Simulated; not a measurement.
# LaTe: response to strain, part 2 of 2

LaTe is deformed so: equal xx and yy strain of +1 %. What stress and forces result, by LAPW, PAW and all-electron datasets made for the crystal?

DFT LDA; a database cell (COD). «Crystal datasets» are all-electron PAW datasets made for this crystal.

## 5. All-electron PAW on datasets made for the crystal

input.yaml

```yaml
crystal:
  lattice:
    - [0.0, 3.24311, 3.211]
    - [3.24311, 0.0, 3.211]
    - [3.24311, 3.24311, 0.0]
  atoms:
    - { symbol: La, position: [0.0, 0.0, 0.0] }
    - { symbol: Te, position: [0.5, 0.5, 0.5] }
kpoints:
  mp_grid: { grid: [10, 10, 10] }
scf:
  occupations: { method: fermi_dirac, width: 0.08 }
hamiltonian:
  xc: lda
  pseudopotentials: { kind: all_electron, datasets: crystal }
output:
  forces: true
  stress: true
  eigenvalues: true
  efg: { contact_densities: true }
```

On the command line:

```sh
$ dft run input.yaml --threads 1 --pin off --max-ram 3072MiB --backend cpu --events-out ev --progress --plain --runs-dir out
```

What it wrote:

```text
hamiltonian.pseudopotentials.datasets: crystal makes datasets for this crystal and solves the spheres of its atoms anew in each pass: cutoff 260.0 eV, the density's 1040.0 eV; for an error of 0.50 meV an atom under PBE, 1.0 meV for the cell; an energy difference from a run of another recipe may be off by several times the error for the cell, under r2SCAN by more, where some 0.1 meV an atom stays at smaller errors; Te in spheres of 1.376 Å, 16 of its electrons in bands; La in spheres of 1.376 Å, 11 of its electrons in bands
band count auto-derived: 27 (N_el = 27.0; filled up to band 14; 18 by the electrons, moments and atoms)
Te, La: output.efg is read without spin–orbit coupling, which moves field gradients at and beside such atoms by some per cent and up to a factor of two; PAW files take it under magnetization.noncollinear and magnetization.spin_orbit
Engine: dft
Pseudopotentials: kind: all_electron
Pseudopotential: La, paw, valence charge 11, recommended cutoff 260 eV (normal), Koelling and Harmon's equation, gaussian nucleus
Pseudopotential: Te, paw, valence charge 16, recommended cutoff 260 eV (normal), Koelling and Harmon's equation, gaussian nucleus
Functional definition: SPW92
  exchange = slater_x
  correlation = pw_c
Crystal: 2 atoms, lattice volume = 67.545 Å³
Basis set: ecut = 260 eV, 629 PW (Γ)
Bands: 27, of which v1, the nominal top of the filled ones, is band 14 counted from 1 (13 counted from 0)
Symmetry: 16 space group operations
Space group: I4/mmm (ITA 139), of the structure as read, at distance tolerance 4.1e-5 Å
k-points: 102 of 1000
Non-local potential: La, projectors of the file, l = 0: 2, l = 1: 2, l = 2: 1, l = 3: 2
Non-local potential: Te, projectors of the file, l = 0: 1, l = 1: 1, l = 2: 2
PAW form: soft (Blöchl's): semilocal exchange-correlation on the pseudo side does not see the compensation charge
PAW one-centre angular grid: La, 590 points (default); XC on its mesh's 1849 points in the sphere
PAW one-centre angular grid: Te, 590 points (default); XC on its mesh's 1857 points in the sphere
Initial density: superposition of atomic densities (neutral atoms: chi_scale 0, normalization atom)
Initial wavefunctions: pseudopotential atomic-orbital guess
Functional: x = slater, c = lda
iter 1 solved again at ethr=7.47e-4 eV; its pass at ethr=1.00e-1 eV (dr2=2.02e-1 eV) is discarded
SCF iter   1: F=—  HF=-415669.500181 eV  |F-HF|=—  |Δ(HF+E_count)|=         —  Δρ=1.51e-2  dr2=2.07e-1  ethr=7.47e-4  ⟨swp⟩=4.5  Hψ=17140  notcnv=0
preconditioner: auto → Kerker (q_TF=auto, 2.342 Å⁻¹)  [metal: Δε(μ)=0.010 eV  Ē_g=7.315 eV  σ=0.080 eV  W_gap=0.03  n_scr=14 (ndim 8)  ℏωp=13.6 eV  f_vac=0.000  D(μ)=1.86/eV (n_scr^D=14)]
SCF iter   2: F=—  HF=-415669.440203 eV  |F-HF|=—  |Δ(HF+E_count)|=   6.00e-2  Δρ=7.98e-3  dr2=6.25e-2  ethr=7.47e-4  ⟨swp⟩=3.0  Hψ=5813  notcnv=0  defer=4
SCF iter   3: F=—  HF=-415669.419488 eV  |F-HF|=—  |Δ(HF+E_count)|=   2.07e-2  Δρ=3.33e-3  dr2=1.06e-2  ethr=2.32e-4  ⟨swp⟩=2.2  Hψ=6797  notcnv=0  defer=6
SCF iter   4: F=—  HF=-415669.418872 eV  |F-HF|=—  |Δ(HF+E_count)|=   6.16e-4  Δρ=1.11e-3  dr2=1.24e-3  ethr=3.94e-5  ⟨swp⟩=2.4  Hψ=4628  notcnv=0  defer=3
SCF iter   5: F=—  HF=-415669.418794 eV  |F-HF|=—  |Δ(HF+E_count)|=   7.83e-5  Δρ=5.47e-4  dr2=3.49e-4  ethr=4.61e-6  ⟨swp⟩=2.1  Hψ=5882  notcnv=0  defer=1
iter 6 solved again at ethr=5.31e-8 eV; its pass at ethr=1.29e-6 eV (dr2=1.43e-5 eV) is discarded
SCF iter   6: F=—  HF=-415669.418778 eV  |F-HF|=—  |Δ(HF+E_count)|=   1.59e-5  Δρ=1.33e-4  dr2=1.47e-5  ethr=5.31e-8  ⟨swp⟩=2.9  Hψ=8952  notcnv=0
SCF iter   7: F=—  HF=-415669.418774 eV  |F-HF|=—  |Δ(HF+E_count)|=   4.17e-6  Δρ=5.49e-5  dr2=2.47e-6  ethr=5.31e-8  ⟨swp⟩=2.1  Hψ=4239  notcnv=0
SCF iter   8: F=—  HF=-415669.418774 eV  |F-HF|=—  |Δ(HF+E_count)|=   3.07e-7  Δρ=2.78e-5  dr2=6.71e-7  ethr=9.13e-9  ⟨swp⟩=3.0  Hψ=4752  notcnv=0
SCF iter   9: F=-415669.418774 eV  HF=-415669.418774 eV  |F-HF|=1.83e-8  |Δ(HF+E_count)|=   2.06e-7  Δρ=5.65e-6  dr2=2.84e-8  ethr=2.48e-9  ⟨swp⟩=3.1  Hψ=4555  notcnv=0
SCF 1 converged in 9 iterations: F = -415669.418775 eV  dr2 = 2.84e-8
  Residual-converged pass: ⟨swp⟩=4.4  Hψ=6429  notcnv=0  max |occ|·‖R‖ = 5.3e-6 eV (tolerance 5.3e-6 eV)  dr2=2.59e-8  dr2_onsite=8.63e-9  max |Δocc| = 3.6e-9
SCF converged after 9 iterations
Free energy (F): -415669.418775 eV
Harris-Foulkes:  -415669.418775 eV  (|F-HF|=1.83e-8)
Internal energy: -415669.385744 eV  (E = F + TS)
E sigma→0 (E₀):  -415669.402260 eV
Entropy (-TS):   -0.033031 eV (-16.516 meV/atom)
Past the cutoff: the bands carry plane waves up to 1.75 times it, of which those up to 1.5 times it add -0.000120 eV an atom, each by itself; the spheres take 0.000297 eV an atom off the energy for waves past 1.75 times it
By the cutoff:   a pressure is off by up to 0.006 GPa (1.2 times the spheres' own share and the shells' term, over an atom's volume, and 0.004 GPa: a bound that held against runs at twice the plane waves)
Past the cutoffs: a stress includes 0.0004 GPa for waves and charges beyond them, in addition to the slope of what the spheres take
In the spheres:  the bands' charges fall short by 6.4e-7 e at most (sound up to 1e-3)
Fermi energy:    13.751509 eV
--- Per-component energies (eV) ---
  The terms above E_closure are by the made datasets' own strengths, without shells solved beside the bands.
--- Forces (eV/Å), atoms counted from 1 ---
  atom   1  La    -0.00000000     0.00000000     0.00000000
  atom   2  Te     0.00000000     0.00000000    -0.00000000
  max |Σ_I F_I| component: 1.10e-29 eV/Å
--- Stress (GPa, compression-positive) ---
       -3.588797       0.000000       0.000000
        0.000000      -3.588797       0.000000
        0.000000       0.000000      -2.362511
  P = ⅓ Tr σ = -3.1800 GPa (-31.800 kbar)
--- PAW observables at the nuclei: V_zz in 10²¹ V/m², potentials from the cell's mean, atoms counted from 1 ---
  atom   1  La V_zz =    -1.451682   η = 0.0000   by run symmetry: allowed
            electrostatic potential = -9870.956324 V   contact ρ = 2237930.372205 e/Å³
  atom   2  Te V_zz =    -1.523289   η = 0.0000   by run symmetry: allowed
            electrostatic potential = -8645.920529 V   contact ρ = 1462733.781929 e/Å³
--- Band table (eV; the first three rows and the last of 102) ---
  k-point 0: bands = ["-23.5432", "-23.5421", "-23.5211", "-23.5193", "-23.5193", "-19.7210", "-3.3329", "-3.3261", "-3.3261", "1.3935", "11.4359", "11.4359", "11.4668", "13.7207", "13.7207", "13.7923", "14.3845", "14.4216", "14.6990", "15.1060", "15.1060", "15.1104", "15.1614", "15.5477"]
  k-point 1: bands = ["-23.5432", "-23.5421", "-23.5211", "-23.5193", "-23.5193", "-19.7191", "-3.3785", "-3.3310", "-3.3275", "1.4921", "10.9985", "11.1958", "11.2139", "13.7545", "13.8437", "13.8910", "14.5957", "14.6290", "14.7957", "15.1085", "15.1239", "15.1277", "15.3333", "15.7239"]
  k-point 2: bands = ["-23.5432", "-23.5422", "-23.5210", "-23.5192", "-23.5191", "-19.7138", "-3.5021", "-3.3332", "-3.3313", "1.7502", "10.1357", "10.7204", "10.7308", "13.8130", "14.1474", "14.1784", "14.8520", "14.8687", "14.9448", "15.1119", "15.1896", "15.1949", "15.4642", "16.4099"]
  k-point 101: bands = ["-23.5453", "-23.5427", "-23.5214", "-23.5183", "-23.5183", "-19.6876", "-3.6133", "-3.4415", "-3.4415", "1.7321", "10.1644", "11.0233", "11.0233", "12.1843", "14.8699", "14.8773", "14.9565", "14.9565", "15.0801", "15.3278", "15.3278", "15.4138", "16.6013", "16.7991"]
```

Run time: 31 s. Hardware: 1 thread of Arm Neoverse V1, shared host; peak memory 0.75 GiB.

In short: pressure -3.18 GPa; no gap; Vzz La1 -1.45 (η = 0.00), Te2 -1.52 (η = 0.00) (10²¹ V/m²).

## 6. Stress and forces compared

Stress (GPa, compression positive):

| method | xx | yy | zz | yz | xz | xy |
| --- | --- | --- | --- | --- | --- | --- |
| LAPW | -3.59 | -3.59 | -2.36 | 0.00 | 0.00 | 0.00 |
| PAW | -3.61 | -3.61 | -2.39 | 0.00 | 0.00 | 0.00 |
| crystal datasets | -3.59 | -3.59 | -2.36 | 0.00 | 0.00 | 0.00 |

| method | pressure (GPa) | Vzz La1 (10²¹ V/m²) | Vzz Te2 (10²¹ V/m²) | SCF cycles, all passes |
| --- | --- | --- | --- | --- |
| LAPW | -3.18 | – | – | 9 |
| PAW | -3.21 | -1.42 | -1.53 | 6 |
| crystal datasets | -3.18 | -1.45 | -1.52 | 9 |

## 7. Results

The summary covers parts 1 to 2.

| quantity | value |
| --- | --- |
| pressure | LAPW -3.18, PAW -3.21, crystal datasets -3.18 GPa |
| largest shear or deviatoric stress (LAPW) | 0.82 GPa |

**Reading.** The largest part of the stress beyond the pressure is 0.82 GPa in size, in the zz component; the atoms are carried along and not relaxed. No run of the undeformed cell stands beside it, so the pressure holds what the given cell had before the change. PAW: stress within 0.03 GPa of LAPW. Crystal datasets: stress within 0.01 GPa of LAPW. Spin-orbit coupling is left out, though the cell holds La; in elements this heavy it can shift bands and gaps by tenths of an eV.
